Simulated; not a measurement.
# FeCo3: tests of the settings

The task, for FeCo3: relax the cell with several choices of dispersion correction.

Computed with an electronic-structure code (DFT PBE, scalar-relativistic, plane waves, PAW for the base; runs at other levels say so in their headings and inputs, unless a step's input says otherwise).

1 further run of the same task is left out (it didn't finish).

**1. The starting structure**

It takes space group P4/mmm (No. 123, tetragonal). The conventional cell has a = 2.466 Å, b = 2.466 Å, c = 7.063 Å, α = 90.00°, β = 90.00°, γ = 90.00°. Fe (site symmetry 4/mmm) is surrounded by 4 Fe at 2.47 Å and 8 Co at 2.50 Å. Around Co (site symmetry 4mm) lie 8 Co at 2.46 to 2.47 Å and 4 Fe at 2.50 Å. Co (site symmetry 4/mmm) has 12 Co at 2.46 to 2.47 Å as nearest neighbours.

Coordinates:

```cif
data_structure
_symmetry_space_group_name_H-M 'P4/mmm'
_symmetry_Int_Tables_number 123
_cell_length_a 2.4660
_cell_length_b 2.4660
_cell_length_c 7.0635
_cell_angle_alpha 90.000
_cell_angle_beta 90.000
_cell_angle_gamma 90.000
_cell_volume 42.95
loop_
_atom_site_label
_atom_site_type_symbol
_atom_site_symmetry_multiplicity
_atom_site_Wyckoff_symbol
_atom_site_fract_x
_atom_site_fract_y
_atom_site_fract_z
_atom_site_occupancy
Fe1 Fe 1 a 0.00000 0.00000 0.00000 1
Co1 Co 2 h 0.50000 0.50000 0.74540 1
Co2 Co 1 b 0.00000 0.00000 0.50000 1
```

Source of the structure: the Materials Project (structure only). It is taken as it stands there.

**2. The base input**

File input.yaml:

```yaml
crystal:
  lattice:
    - [2.46601, 0.0, 0.0]
    - [0.0, 2.46601, 0.0]
    - [0.0, 0.0, 7.063459]
  atoms:
    - { symbol: Fe, position: [0.0, 0.0, 0.0], spin: 2.78 }
    - { symbol: Co, position: [0.5, 0.5, 0.745404], spin: 1.87 }
    - { symbol: Co, position: [0.0, 0.0, 0.5], spin: 1.93 }
    - { symbol: Co, position: [0.5, 0.5, 0.254596], spin: 1.87 }
basis:
  ecutwfc: 420
kpoints:
  mp_grid: { grid: [16, 16, 6] }
hamiltonian:
  xc: pbe
scf:
  occupations: { method: gaussian, width: 0.1 }
output:
  forces: true
  stress: true
  eigenvalues: true
  populations: true
  write_density: true
  write_potential: true
  elf: true
  volumetric_format: npy
magnetization:
  spin_polarized: true
```


**3. Relaxation, dispersion correction: none**

File input.yaml:

```yaml
crystal:
  lattice:
    - [2.46601, 0.0, 0.0]
    - [0.0, 2.46601, 0.0]
    - [0.0, 0.0, 7.063459]
  atoms:
    - { symbol: Fe, position: [0.0, 0.0, 0.0], spin: 2.69 }
    - { symbol: Co, position: [0.5, 0.5, 0.745404], spin: 1.84 }
    - { symbol: Co, position: [0.0, 0.0, 0.5], spin: 1.91 }
    - { symbol: Co, position: [0.5, 0.5, 0.254596], spin: 1.84 }
basis:
  ecutwfc: 420
kpoints:
  mp_grid: { grid: [16, 16, 6] }
hamiltonian:
  xc: pbe
scf:
  occupations: { method: gaussian, width: 0.1 }
output:
  forces: true
  stress: true
  eigenvalues: true
  populations: true
magnetization:
  spin_polarized: true
relax:
  adjacent_minimum: "off"
  f_tol: 0.01
  max_steps: 60
  cell: { stress_tol: 0.05 }
```

Run with:

```bash
$ dft run input.yaml --threads 1 --pin off --max-ram 2560MiB --backend cpu --events-out ev --progress --plain --runs-dir out
```

**4. Relaxing with dispersion correction D3(BJ)**

Changes to input.yaml since step 3:

```diff
@@ -16,2 +16,3 @@
   xc: pbe
+  dispersion: d3bj
 scf:
```

**5. Relaxation, dispersion correction: D3(BJ)+ATM**

Changes to input.yaml since step 4:

```diff
@@ -16,3 +16,3 @@
   xc: pbe
-  dispersion: d3bj
+  dispersion: d3bjatm
 scf:
```

**6. Relaxing with dispersion correction D4**

Changes to input.yaml since step 5:

```diff
@@ -16,3 +16,3 @@
   xc: pbe
-  dispersion: d3bjatm
+  dispersion: d4
 scf:
```

**7. Relaxing with dispersion correction r2SCAN, rVV10**

Changes to input.yaml since step 6:

```diff
@@ -11,3 +11,3 @@
 basis:
-  ecutwfc: 420
+  ecutwfc: 500
 kpoints:
@@ -15,4 +15,4 @@
 hamiltonian:
-  xc: pbe
-  dispersion: d4
+  xc: r2scan
+  dispersion: rvv10
 scf:
```

(Steps that only read results are left out.)

Q: Predict the outcome of the series: the values and the trend.

The runs gave:

| quantity | value |
| --- | --- |
| relaxed volume by dispersion correction (Å³/atom) | PBE, none: 11.14; PBE, D3(BJ): 10.82; PBE, D3(BJ)+ATM: 10.88; PBE, D4: 10.84; r2SCAN, rVV10: 10.97 |

The relaxed volumes span 3.0 %, from PBE, D3(BJ) (smallest) to PBE, none (largest). The pair corrections change the volume by up to -2.9 %; an added attraction shrinks any cell somewhat, needed or not. The magnetic state reached may not be the lowest one.

Wall time of the runs with 4 atoms in the input, where recorded: PBE single point, 1.9 min; PBE+D3(BJ) cell relaxation, 1.9 min; PBE+D3(BJ)+ATM cell relaxation, 2.4 min; PBE+D4 cell relaxation, 2.5 min; PBE cell relaxation, 3.4 min. They ran on one thread of AMD EPYC 7R43 (Zen 3) or Intel Xeon Platinum 8559C (Emerald Rapids). Each time covers all that its run computed. The hosts were shared, and the program was a development build.
